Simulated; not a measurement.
**SiC: stress in a strained cell**

Aim: deform SiC (equal xx and yy strain of -2 %) and compute stress, forces and field gradients with LAPW, PAW and all-electron datasets made for the crystal.

Computed with an electronic-structure code (DFT PBE, scalar-relativistic, unless a step's input says otherwise).

### Step 1. Starting point

It takes space group P6_3mc (No. 186, hexagonal). Conventional cell: a = 3.076 Å, b = 3.076 Å, c = 5.048 Å, α = 90.00°, β = 90.00°, γ = 120.00°. Around Si (site symmetry 3m) lie 4 C at 1.87 to 1.94 Å. C (site symmetry 3m) has 4 Si at 1.87 to 1.94 Å as nearest neighbours.

Coordinates:

```cif
data_structure
_symmetry_space_group_name_H-M 'P6_3mc'
_symmetry_Int_Tables_number 186
_cell_length_a 3.0760
_cell_length_b 3.0760
_cell_length_c 5.0480
_cell_angle_alpha 90.000
_cell_angle_beta 90.000
_cell_angle_gamma 120.000
_cell_volume 41.36
loop_
_atom_site_label
_atom_site_type_symbol
_atom_site_symmetry_multiplicity
_atom_site_Wyckoff_symbol
_atom_site_fract_x
_atom_site_fract_y
_atom_site_fract_z
_atom_site_occupancy
Si1 Si 2 b 0.33333 0.66667 0.00000 1
C1 C 2 b 0.33333 0.66667 0.38500 1
```

The file gives the conventional cell by its symmetry; the runs use the cell typed in the input.

Atoms are numbered in the order of the input: Si1, Si2, C3, C4.

### Step 2. After the deformation

Space group P6_3mc before, P6_3mc after.

### Step 3. All-electron LAPW

Input file input.yaml:

```yaml
crystal:
  lattice:
    - [3.0144782423, 0.0, 0.0]
    - [-1.5072391211, 2.610614737, 0.0]
    - [0.0, 0.0, 5.048]
  atoms:
    - { symbol: Si, position: [0.3333333333, 0.6666666667, 0.0] }
    - { symbol: Si, position: [0.6666666667, 0.3333333333, 0.5] }
    - { symbol: C, position: [0.3333333333, 0.6666666667, 0.385] }
    - { symbol: C, position: [0.6666666667, 0.3333333333, 0.885] }
kpoints:
  mp_grid: { grid: [15, 15, 8] }
  band_path:
    path:
      - [0.0, 0.0, 0.0]
      - [0.5, 0.0, 0.0]
      - [0.3333333333, 0.3333333333, 0.0]
      - [0.0, 0.0, 0.0]
      - [0.0, 0.0, 0.5]
      - [0.5, 0.0, 0.5]
      - [0.3333333333, 0.3333333333, 0.5]
      - [0.0, 0.0, 0.5]
      - [0.5, 0.0, 0.5]
    npoints: 5
scf:
  occupations: { method: fermi_dirac, width: 0.08 }
hamiltonian:
  xc: pbe
  pseudopotentials: { kind: all_electron, lapw: { basis_error: 0.001 } }
output:
  forces: true
  stress: true
  eigenvalues: true
```

Started as:

```
> dft run input.yaml --threads 1 --pin off --max-ram 4096MiB --backend cpu --events-out ev --progress --plain --runs-dir out
```

Output, shortened:

```text
LAPW: plane waves up to 9.869 Å⁻¹, error target 1.0e-3 eV per atom; small_component_spin mean_spin; C in spheres of 0.856 Å, 6 of its electrons in bands, Dirac shells []; Si in spheres of 0.978 Å, 12 of its electrons in bands, Dirac shells []
[...]
Pseudopotentials: kind: all_electron
Pseudopotential: Si, LAPW, valence charge 12, Koelling and Harmon's equation, gaussian nucleus
Pseudopotential: C, LAPW, valence charge 6, Koelling and Harmon's equation, gaussian nucleus
Functional definition: PBE
[...]
Crystal: 4 atoms, lattice volume = 39.726 Å³
Basis set: ecut = 371.0708229004941 eV, 651 PW (Γ), exchange–correlation at level 2
Bands: 22, of which v1, the nominal top of the filled ones, is band 18 counted from 1 (17 counted from 0)
Symmetry: 12 space group operations
Space group: P63mc (ITA 186), of the structure as read, at distance tolerance 3.4e-5 Å
k-points: 135 of 1800 (time reversal used)
[...]
SCF iter   1: F=—  HF=-17862.859475 eV  |F-HF|=—  |Δ(HF+E_count)|=         —  Δρ=1.50e-1  dr2=1.04e1  ethr=2.89e-2  ⟨swp⟩=2.0  Hψ=20798  notcnv=0
[...]
the basis was enlarged: its passes take 512.6 KiB over the memory plan, 1 of 1 planned eigensolver slots
[...]
SCF iter   7: F=-17858.892902 eV  HF=-17858.892902 eV  |F-HF|=2.91e-11  |Δ(HF+E_count)|=   1.43e-7  Δρ=3.55e-6  dr2=3.66e-9  ethr=1.91e-9  ⟨swp⟩=3.0  Hψ=8245  notcnv=0
[...]
NSCF: frozen V_eff on 41 k-points
SCF converged after 7 iterations
Free energy (F): -17858.892902 eV
[...]
E sigma→0 (E₀):  -17858.892902 eV
Fermi energy:    12.728848 eV
[...]
--- Forces (eV/Å), atoms counted from 1 ---
  atom   1  Si     0.00000000     0.00000000     0.99946811
  atom   2  Si    -0.00000000     0.00000000     0.99946811
  atom   3  C      0.00000000     0.00000000    -0.99950387
  atom   4  C     -0.00000000     0.00000000    -0.99950387
[...]
--- Stress (GPa, compression-positive) ---
       20.301262       0.000000       0.000000
        0.000000      20.301262      -0.000000
       -0.000000       0.000000       2.282728
  P = ⅓ Tr σ = 14.2951 GPa (142.951 kbar)
--- Band table (eV; the first three rows and the last of 135) ---
  k-point 0: bands = ["-251.9815", "-251.9815", "-121.6993", "-121.6991", "-77.7581", "-77.7563", "-77.7291", "-77.7291", "-77.7288", "-77.7288", "-4.4224", "-0.9403", "2.6723", "10.1750", "10.1750", "11.3758", "11.3758", "11.5353", "16.9388", "17.6311", "18.5488", "18.5488"]
[...]
```

Run time: 81 s. Hardware: 1 thread of Arm Neoverse V1, shared host; peak memory 0.55 GiB.

In short: pressure 14.30 GPa; gap 2.30 eV, indirect from Γ to K; largest force 1.000 eV/Å.

### Step 4. PAW on the default files

Input file input.yaml:

```yaml
crystal:
  lattice:
    - [3.0144782423, 0.0, 0.0]
    - [-1.5072391211, 2.610614737, 0.0]
    - [0.0, 0.0, 5.048]
  atoms:
    - { symbol: Si, position: [0.3333333333, 0.6666666667, 0.0] }
    - { symbol: Si, position: [0.6666666667, 0.3333333333, 0.5] }
    - { symbol: C, position: [0.3333333333, 0.6666666667, 0.385] }
    - { symbol: C, position: [0.6666666667, 0.3333333333, 0.885] }
kpoints:
  mp_grid: { grid: [15, 15, 8] }
scf:
  occupations: { method: fermi_dirac, width: 0.08 }
hamiltonian:
  xc: pbe
  pseudopotentials: { kind: paw }
output:
  forces: true
  stress: true
  eigenvalues: true
  efg: { contact_densities: true }
```

Started as:

```
> dft run input.yaml --threads 1 --pin off --max-ram 4096MiB --backend cpu --events-out ev --progress --plain --runs-dir out
```

Output:

```text
Engine: dft
Pseudopotentials: kind: paw
Pseudopotential: Si, paw, valence charge 4, recommended cutoff 420 eV (normal)
Pseudopotential: C, paw, valence charge 4, recommended cutoff 420 eV (normal)
[... 1 set-up line as earlier in the session ...]
  parameter kappa = 0.804
  parameter beta = 0.06672455060314922
  exchange = pbe_x(kappa = kappa, mu = beta*pi^2/3)
  correlation = pbe_c(beta = beta)
Crystal: 4 atoms, lattice volume = 39.726 Å³
Basis set: ecut = 420 eV, 761 PW (Γ), exchange–correlation on 48×48×72 points (8 copies of the dense FFT grid, shifted against one another)
Bands: 12, of which v1, the nominal top of the filled ones, is band 8 counted from 1 (7 counted from 0)
[... 2 set-up lines as earlier in the session ...]
k-points: 135 of 1800 (time reversal used)
Non-local potential: Si, projectors of the file, l = 0: 2, l = 1: 2, l = 2: 2
Non-local potential: C, projectors of the file, l = 0: 2, l = 1: 2, l = 2: 1
PAW form: soft (Blöchl's): semilocal exchange-correlation on the pseudo side does not see the compensation charge
PAW one-centre angular grid: Si, 110 points (default); XC on 64 Gauss nodes
PAW one-centre angular grid: C, 110 points (default); XC on 64 Gauss nodes
Initial density: superposition of atomic densities (neutral atoms: chi_scale 0, normalization atom), corrected by the library's trained network
Initial wavefunctions: pseudopotential atomic-orbital guess
Functional: x = pbe(κ = 0.804, μ = 0.2195149727645171), c = pbe(β = 0.06672455060314922)
SCF iter   1: F=—  HF=-1774.137625 eV  |F-HF|=—  |Δ(HF+E_count)|=         —  Δρ=2.35e-3  dr2=2.19e-3  ethr=1.77e-3  ⟨swp⟩=5.1  Hψ=10540  notcnv=0
preconditioner: auto → none  [insulator: Δε(μ)=2.276 eV  Ē_g=12.192 eV  σ=0.080 eV  W_gap=1.00  n_scr=2 (ndim 8)  ℏωp=23.6 eV  f_vac=0.000  D(μ)=0.00/eV (n_scr^D=0)  ε∞_Penn≈4.7]
SCF iter   2: F=—  HF=-1774.137668 eV  |F-HF|=—  |Δ(HF+E_count)|=   4.26e-5  Δρ=8.62e-4  dr2=1.54e-4  ethr=1.37e-5  ⟨swp⟩=2.3  Hψ=3768  notcnv=0
SCF iter   3: F=—  HF=-1774.137716 eV  |F-HF|=—  |Δ(HF+E_count)|=   4.82e-5  Δρ=3.86e-4  dr2=2.44e-5  ethr=9.62e-7  ⟨swp⟩=2.2  Hψ=2560  notcnv=0
SCF iter   4: F=—  HF=-1774.137738 eV  |F-HF|=—  |Δ(HF+E_count)|=   2.23e-5  Δρ=9.71e-5  dr2=1.67e-6  ethr=1.52e-7  ⟨swp⟩=2.7  Hψ=2700  notcnv=0
iter 5 did not close the SCF: its close was put off for the readings that it lacked (scf_convergence_deferred on its scf_iter line)
SCF iter   5: F=-1774.137741 eV  HF=-1774.137741 eV  |F-HF|=3.47e-8  |Δ(HF+E_count)|=   2.50e-6  Δρ=1.22e-5  dr2=2.82e-8  ethr=1.04e-8  ⟨swp⟩=2.5  Hψ=2704  notcnv=0
SCF iter   6: F=-1774.137741 eV  HF=-1774.137741 eV  |F-HF|=3.08e-10  |Δ(HF+E_count)|=   3.91e-8  Δρ=1.09e-6  dr2=1.87e-10  ethr=1.76e-10  ⟨swp⟩=2.2  Hψ=5900  notcnv=0
SCF 1 converged in 6 iterations: F = -1774.137741 eV  dr2 = 1.87e-10
SCF converged after 6 iterations
Free energy (F): -1774.137741 eV
Harris-Foulkes:  -1774.137741 eV  (|F-HF|=3.08e-10)
Internal energy: -1774.137741 eV  (E = F + TS)
E sigma→0 (E₀):  -1774.137741 eV
Fermi energy:    11.397333 eV
--- Per-component energies (eV) ---
  E_band       = 63.920569
  E_kinetic    = 276.358526
  E_local      = -206.667600  (includes V_loc(G=0)·N_el)
  E_nonlocal   = 104.911563
  E_hartree    = 64.519180
  E_xc         = -212.649092
  E_vxc        = -220.869014  (∫ρ·V_xc dr)
  E_paw        = -1224.584976  (= ΣΔE_a)
  E_vpaw       = -18.851340  (= ΣTr[D̂ρ^β])
  E_aug_tail   = 0.000029  (compensation charges beyond the density's cutoff)
  E_ewald      = -576.025370
  E_smearing   = -0.000000  (= −TS)
  E_closure    = -0.000000  (closes the sum)
  Σ components = -1774.137741   (vs F -1774.137741, Δ=0.00e0)
--- Forces (eV/Å), atoms counted from 1 ---
  atom   1  Si     0.00000000    -0.00000000     1.00049542
  atom   2  Si    -0.00000000    -0.00000000     1.00049542
  atom   3  C     -0.00000000    -0.00000000    -1.00049900
  atom   4  C      0.00000000     0.00000000    -1.00049900
  max |Σ_I F_I| component: 7.15e-6 eV/Å
--- Stress (GPa, compression-positive) ---
       20.334333      -0.000000       0.000000
       -0.000000      20.334333      -0.000000
        0.000000       0.000000       2.238265
  P = ⅓ Tr σ = 14.3023 GPa (143.023 kbar)
--- PAW observables at the nuclei: V_zz in 10²¹ V/m², potentials from the cell's mean, atoms counted from 1 ---
  atom   1  Si V_zz =    +2.380693   η = 0.0000   by run symmetry: allowed
            electrostatic potential = -1362.961679 V   contact ρ = 12806.937044 e/Å³
  atom   2  Si V_zz =    +2.380693   η = 0.0000   by run symmetry: allowed
            electrostatic potential = -1362.961679 V   contact ρ = 12806.937044 e/Å³
  atom   3  C  V_zz =    +0.555662   η = 0.0000   by run symmetry: allowed
            electrostatic potential = -419.514634 V   contact ρ = 866.881586 e/Å³
  atom   4  C  V_zz =    +0.555662   η = 0.0000   by run symmetry: allowed
            electrostatic potential = -419.514634 V   contact ρ = 866.881586 e/Å³
--- Band table (eV; the first three rows and the last of 135) ---
  k-point 0: bands = ["-5.7532", "-2.2698", "1.3409", "8.8451", "8.8451", "10.0448", "10.0448", "10.2029", "15.6074", "16.2954", "17.2245", "17.2245"]
  k-point 1: bands = ["-5.6771", "-2.5798", "1.7791", "8.8849", "8.8849", "9.7195", "9.9926", "9.9926", "15.6734", "16.6693", "17.2450", "17.2450"]
  k-point 2: bands = ["-5.4504", "-3.2371", "2.8173", "8.5572", "9.0007", "9.0007", "9.8468", "9.8468", "15.8691", "17.3316", "17.3316", "17.3562"]
  k-point 134: bands = ["-0.7059", "-0.7059", "2.2888", "2.2888", "4.2155", "4.2155", "8.4454", "8.4454", "15.1310", "15.1310", "16.1766", "16.1766"]
```

It took 7.3 s on 1 thread of Arm Neoverse V1, shared host; peak memory 0.37 GiB.

This run gives: pressure 14.30 GPa; gap on the k mesh 2.30 eV; largest force 1.000 eV/Å; Vzz Si1 2.38 (η = 0.00), C3 0.56 (η = 0.00) (10²¹ V/m²).

### Step 5. Datasets made for this crystal

input.yaml: that of step 4 with these lines changed.

```diff
@@ -16,3 +16,3 @@
   xc: pbe
-  pseudopotentials: { kind: paw }
+  pseudopotentials: { kind: all_electron, datasets: crystal }
 output:
```

Started as:

```
> dft run input.yaml --threads 1 --pin off --max-ram 4096MiB --backend cpu --events-out ev --progress --plain --runs-dir out
```

Output:

```text
hamiltonian.pseudopotentials.datasets: crystal makes datasets for this crystal and solves the spheres of its atoms anew in each pass: cutoff 360.0 eV, the density's 1800.0 eV; for an error of 0.50 meV an atom under PBE, 2.0 meV for the cell; an energy difference from a run of another recipe may be off by several times the error for the cell, under r2SCAN by more, where some 0.1 meV an atom stays at smaller errors; C in spheres of 0.926 Å, 4 of its electrons in bands; Si in spheres of 0.900 Å, 4 of its electrons in bands, 8 on its site; only band paths and densities of states list, in semicore columns, the levels of the semicore shells that are solved separately: 2s of Si, 2p of Si
band count auto-derived: 13 (N_el = 16.0; filled up to band 8; 12 by the electrons, moments and atoms)
[... 2 set-up lines as earlier in the session ...]
Pseudopotential: Si, paw, valence charge 12, recommended cutoff 360 eV (normal), Koelling and Harmon's equation, gaussian nucleus
Pseudopotential: C, paw, valence charge 4, recommended cutoff 360 eV (normal), Koelling and Harmon's equation, gaussian nucleus
[... 5 set-up lines as earlier in the session ...]
Crystal: 4 atoms, lattice volume = 39.726 Å³
Basis set: ecut = 360 eV, 627 PW (Γ), exchange–correlation on 48×48×72 points (8 copies of the dense FFT grid, shifted against one another)
Bands: 13, of which v1, the nominal top of the filled ones, is band 8 counted from 1 (7 counted from 0)
[... 2 set-up lines as earlier in the session ...]
k-points: 135 of 1800 (time reversal used)
Non-local potential: Si, projectors of the file, l = 0: 1, l = 1: 1
Non-local potential: C, projectors of the file, l = 0: 1, l = 1: 1
[... 1 set-up line as earlier in the session ...]
PAW one-centre angular grid: Si, 110 points (default); XC on its mesh's 1859 points in the sphere
PAW one-centre angular grid: C, 110 points (default); XC on its mesh's 1943 points in the sphere
Initial density: superposition of atomic densities (neutral atoms: chi_scale 0, normalization atom)
[... 2 set-up lines as earlier in the session ...]
iter 1 solved again at ethr=7.89e-2 eV; its pass at ethr=1.00e-1 eV (dr2=1.26e1 eV) is discarded
SCF iter   1: F=—  HF=-17862.353434 eV  |F-HF|=—  |Δ(HF+E_count)|=         —  Δρ=1.67e-1  dr2=1.27e1  ethr=7.89e-2  ⟨swp⟩=2.0  Hψ=11025  notcnv=0
preconditioner: auto → none  [insulator: Δε(μ)=4.551 eV  Ē_g=13.735 eV  σ=0.080 eV  W_gap=1.00  n_scr=2 (ndim 8)  ℏωp=23.6 eV  f_vac=0.000  D(μ)=0.00/eV (n_scr^D=0)  ε∞_Penn≈3.9]
iter 2 solved again at ethr=3.35e-3 eV; its pass at ethr=7.89e-2 eV (dr2=5.36e-1 eV) is discarded
SCF iter   2: F=—  HF=-17858.946768 eV  |F-HF|=—  |Δ(HF+E_count)|=    3.41e0  Δρ=4.83e-2  dr2=5.54e-1  ethr=3.35e-3  ⟨swp⟩=3.5  Hψ=8817  notcnv=0  defer=68
SCF iter   3: F=—  HF=-17858.859346 eV  |F-HF|=—  |Δ(HF+E_count)|=   8.74e-2  Δρ=1.75e-2  dr2=6.73e-2  ethr=3.35e-3  ⟨swp⟩=3.1  Hψ=3893  notcnv=0  defer=13
SCF iter   4: F=—  HF=-17858.888169 eV  |F-HF|=—  |Δ(HF+E_count)|=   2.88e-2  Δρ=6.50e-3  dr2=1.15e-2  ethr=4.21e-4  ⟨swp⟩=2.2  Hψ=4542  notcnv=0  defer=31
SCF iter   5: F=—  HF=-17858.892179 eV  |F-HF|=—  |Δ(HF+E_count)|=   4.01e-3  Δρ=1.40e-3  dr2=6.41e-4  ethr=7.22e-5  ⟨swp⟩=2.9  Hψ=3290  notcnv=0  defer=13
SCF iter   6: F=—  HF=-17858.894555 eV  |F-HF|=—  |Δ(HF+E_count)|=   2.38e-3  Δρ=3.58e-4  dr2=1.67e-5  ethr=4.01e-6  ⟨swp⟩=3.1  Hψ=5317  notcnv=0  defer=12
SCF iter   7: F=—  HF=-17858.894577 eV  |F-HF|=—  |Δ(HF+E_count)|=   2.21e-5  Δρ=6.59e-5  dr2=3.80e-7  ethr=1.05e-7  ⟨swp⟩=2.5  Hψ=3001  notcnv=0  defer=3
SCF iter   8: F=-17858.894578 eV  HF=-17858.894578 eV  |F-HF|=2.46e-8  |Δ(HF+E_count)|=   1.24e-6  Δρ=9.36e-6  dr2=3.69e-8  ethr=2.37e-9  ⟨swp⟩=3.0  Hψ=3935  notcnv=0
SCF 1 converged in 8 iterations: F = -17858.894572 eV  dr2 = 3.69e-8
  Residual-converged pass: ⟨swp⟩=3.3  Hψ=3697  notcnv=0  max |occ|·‖R‖ = 6.7e-6 eV (tolerance 6.7e-6 eV)  dr2=3.90e-8  dr2_onsite=1.44e-8  max |Δocc| = 5.1e-12
SCF converged after 8 iterations
Free energy (F): -17858.894572 eV
Harris-Foulkes:  -17858.894572 eV  (|F-HF|=2.46e-8)
Internal energy: -17858.894572 eV  (E = F + TS)
E sigma→0 (E₀):  -17858.894572 eV
Past the cutoff: the bands carry plane waves up to 1.75 times it, of which those up to 1.5 times it add -0.000341 eV an atom, each by itself; the spheres take 0.000178 eV an atom off the energy for waves past 1.75 times it
By the cutoff:   a pressure is off by up to 0.008 GPa (1.2 times the spheres' own share and the shells' term, over an atom's volume, and 0.004 GPa: a bound that held against runs at twice the plane waves)
Past the cutoffs: a stress includes 0.0047 GPa for waves and charges beyond them, in addition to the slope of what the spheres take
In the spheres:  the bands' charges fall short by 1.9e-7 e at most (sound up to 1e-3), those of shells solved beside the bands by 8.1e-8 e (sound up to 5e-4)
Fermi energy:    12.728800 eV
--- Per-component energies (eV) ---
  The terms above E_closure are by the made datasets' own strengths, without shells solved beside the bands.
--- Forces (eV/Å), atoms counted from 1 ---
  atom   1  Si     0.00000000    -0.00000000     0.99941799
  atom   2  Si    -0.00000000     0.00000000     0.99941799
  atom   3  C      0.00000000    -0.00000000    -0.99944417
  atom   4  C     -0.00000000     0.00000000    -0.99944417
  max |Σ_I F_I| component: 5.24e-5 eV/Å
--- Stress (GPa, compression-positive) ---
       20.295384      -0.000000       0.000000
       -0.000000      20.295384       0.000000
        0.000000       0.000000       2.279818
  P = ⅓ Tr σ = 14.2902 GPa (142.902 kbar)
  It holds what live shells' own plane waves past their cutoff add
--- PAW observables at the nuclei: V_zz in 10²¹ V/m², potentials from the cell's mean, atoms counted from 1 ---
  atom   1  Si V_zz =    +2.339575   η = 0.0000   by run symmetry: allowed
            electrostatic potential = -1362.707799 V   contact ρ = 12815.913314 e/Å³
  atom   2  Si V_zz =    +2.339575   η = 0.0000   by run symmetry: allowed
            electrostatic potential = -1362.707799 V   contact ρ = 12815.913314 e/Å³
  atom   3  C  V_zz =    +0.568101   η = 0.0000   by run symmetry: allowed
            electrostatic potential = -419.503155 V   contact ρ = 867.026141 e/Å³
  atom   4  C  V_zz =    +0.568101   η = 0.0000   by run symmetry: allowed
            electrostatic potential = -419.503155 V   contact ρ = 867.026141 e/Å³
--- Band table (eV; the first three rows and the last of 135) ---
  k-point 0: bands = ["-4.4225", "-0.9404", "2.6724", "10.1748", "10.1748", "11.3756", "11.3756", "11.5352", "16.9389", "17.6312", "18.5488"]
  k-point 1: bands = ["-4.3465", "-1.2501", "3.1103", "10.2147", "10.2147", "11.0515", "11.3232", "11.3232", "17.0048", "18.0039", "18.5694"]
  k-point 2: bands = ["-4.1198", "-1.9071", "4.1482", "9.8888", "10.3305", "10.3305", "11.1771", "11.1771", "17.2001", "18.6563", "18.6563"]
  k-point 134: bands = ["0.6244", "0.6244", "3.6176", "3.6176", "5.5449", "5.5449", "9.7758", "9.7758", "16.4607", "16.4607", "17.5087"]
```

Wall time 27 s (1 thread of Arm Neoverse V1, shared host); peak memory 0.75 GiB.

This run gives: pressure 14.29 GPa; gap on the k mesh 2.30 eV; largest force 0.999 eV/Å; Vzz Si1 2.34 (η = 0.00), C3 0.57 (η = 0.00) (10²¹ V/m²).

### Step 6. Side by side

Stress (GPa, compression positive):

| method | xx | yy | zz | yz | xz | xy |
| --- | --- | --- | --- | --- | --- | --- |
| LAPW | 20.30 | 20.30 | 2.28 | 0.00 | 0.00 | 0.00 |
| PAW | 20.33 | 20.33 | 2.24 | 0.00 | 0.00 | 0.00 |
| crystal datasets | 20.30 | 20.30 | 2.28 | 0.00 | 0.00 | 0.00 |

Forces (eV/Å):

| atom | LAPW x | LAPW y | LAPW z | PAW x | PAW y | PAW z | crystal datasets x | crystal datasets y | crystal datasets z |
| --- | --- | --- | --- | --- | --- | --- | --- | --- | --- |
| Si1 | 0.000 | 0.000 | 0.999 | 0.000 | 0.000 | 1.000 | 0.000 | 0.000 | 0.999 |
| Si2 | 0.000 | 0.000 | 0.999 | 0.000 | 0.000 | 1.000 | 0.000 | 0.000 | 0.999 |
| C3 | 0.000 | 0.000 | -1.000 | 0.000 | 0.000 | -1.000 | 0.000 | 0.000 | -0.999 |
| C4 | 0.000 | 0.000 | -1.000 | 0.000 | 0.000 | -1.000 | 0.000 | 0.000 | -0.999 |

| method | pressure (GPa) | gap on the k mesh (eV) | largest force (eV/Å) | Vzz Si1 (10²¹ V/m²) | Vzz C3 (10²¹ V/m²) | SCF cycles, all passes |
| --- | --- | --- | --- | --- | --- | --- |
| LAPW | 14.30 | 2.30 | 1.000 | – | – | 7 |
| PAW | 14.30 | 2.30 | 1.000 | 2.38 | 0.56 | 6 |
| crystal datasets | 14.29 | 2.30 | 0.999 | 2.34 | 0.57 | 8 |

### Step 7. What came out

| quantity | value |
| --- | --- |
| pressure | LAPW 14.30, PAW 14.30, crystal datasets 14.29 GPa |
| largest shear or deviatoric stress (LAPW) | 12.01 GPa |

In words: The largest part of the stress beyond the pressure is 12.01 GPa in size, in the zz component; the atoms are carried along and not relaxed. No run of the undeformed cell stands beside it, so the pressure holds what the given cell had before the change. PAW: stress within 0.04 GPa of LAPW, forces within 1 meV/Å. Crystal datasets: stress within 0.01 GPa of LAPW, forces within 1 meV/Å.
